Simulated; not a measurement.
# H6PtC2: from a guess to a relaxed structure, part 2 of 4

Where does this trial cell of H6PtC2 go when cell and atoms are let free?

DFT PBE, scalar-relativistic, plane waves, PAW. Earlier steps stand in the parts before.

### Step 4. Coarse relaxation, continued

The end of the coarse run is made exact in the group found at a tolerance of 0.06 Å and reduced to its primitive cell.

The input, input.yaml:

```yaml
crystal:
  lattice:
    - [0.0, 2.9207079977, 2.9207079977]
    - [2.9207079977, 0.0, 2.9207079977]
    - [2.9207079977, 2.9207079977, 0.0]
  atoms:
    - { symbol: H, position: [0.6849770471, 0.3150229529, 0.6849770471] }
    - { symbol: H, position: [0.3150229529, 0.3150229529, 0.6849770471] }
    - { symbol: H, position: [0.6849770471, 0.6849770471, 0.3150229529] }
    - { symbol: H, position: [0.3150229529, 0.6849770471, 0.3150229529] }
    - { symbol: H, position: [0.3150229529, 0.6849770471, 0.6849770471] }
    - { symbol: H, position: [0.6849770471, 0.3150229529, 0.3150229529] }
    - { symbol: Pt, position: [0.0, 0.0, 0.0] }
    - { symbol: C, position: [0.25, 0.25, 0.25] }
    - { symbol: C, position: [0.75, 0.75, 0.75] }
basis:
  ecutwfc: 420
kpoints:
  mp_grid: { grid: [6, 6, 6] }
hamiltonian:
  xc: pbe
scf:
  occupations: { method: gaussian, width: 0.1 }
  lower_state_search: "off"
output:
  forces: true
  stress: true
  eigenvalues: true
relax:
  adjacent_minimum: "off"
  f_tol: 0.04
  max_steps: 70
  cell: { stress_tol: 0.4 }
```

The run is started by

```bash
$ dft run input.yaml --threads 1 --pin off --max-ram 2560MiB --backend cpu --events-out ev --progress --plain --runs-dir out
```

Standard output, cut to the lines that bear on the results:

```text
[...]
relax step   3: F+E_penalty+E_count = -13105.43318781 eV  Δ(F+E_penalty+E_count) = -4.686e-4 eV  max|allowed force component| = 1.056e-3 eV/Å  Δτ_max = 0.0000 Å  P = +0.020 GPa  Ω = 50.079 Å³  stress off target by 2.04e-2 GPa  SCF on the basis re-selected at this cell (its energy is not [...]
SCF converged after 7 iterations
Free energy (F): -13105.433188 eV
[...]
E sigma→0 (E₀):  -13105.427206 eV
[...]
    - { symbol: H, position: [0.31195116193819605, 0.6880488380618038, 0.3119511619381961] }
    - { symbol: H, position: [0.31195116193819594, 0.688048838061804, 0.688048838061804] }
    - { symbol: H, position: [0.6880488380618038, 0.31195116193819605, 0.3119511619381961] }
    - { symbol: Pt, position: [-5.279461090614915e-19, -1.3198652726537308e-19, 3.9595958179611865e-19] }
    - { symbol: C, position: [0.25, 0.25, 0.25] }
    - { symbol: C, position: [0.7500000000000001, 0.7500000000000001, 0.7500000000000001] }
```

Wall time 7.4 s (1 thread of Intel Xeon at 2.70GHz, shared host); peak memory 0.35 GiB.

[end of part 2 of 4]
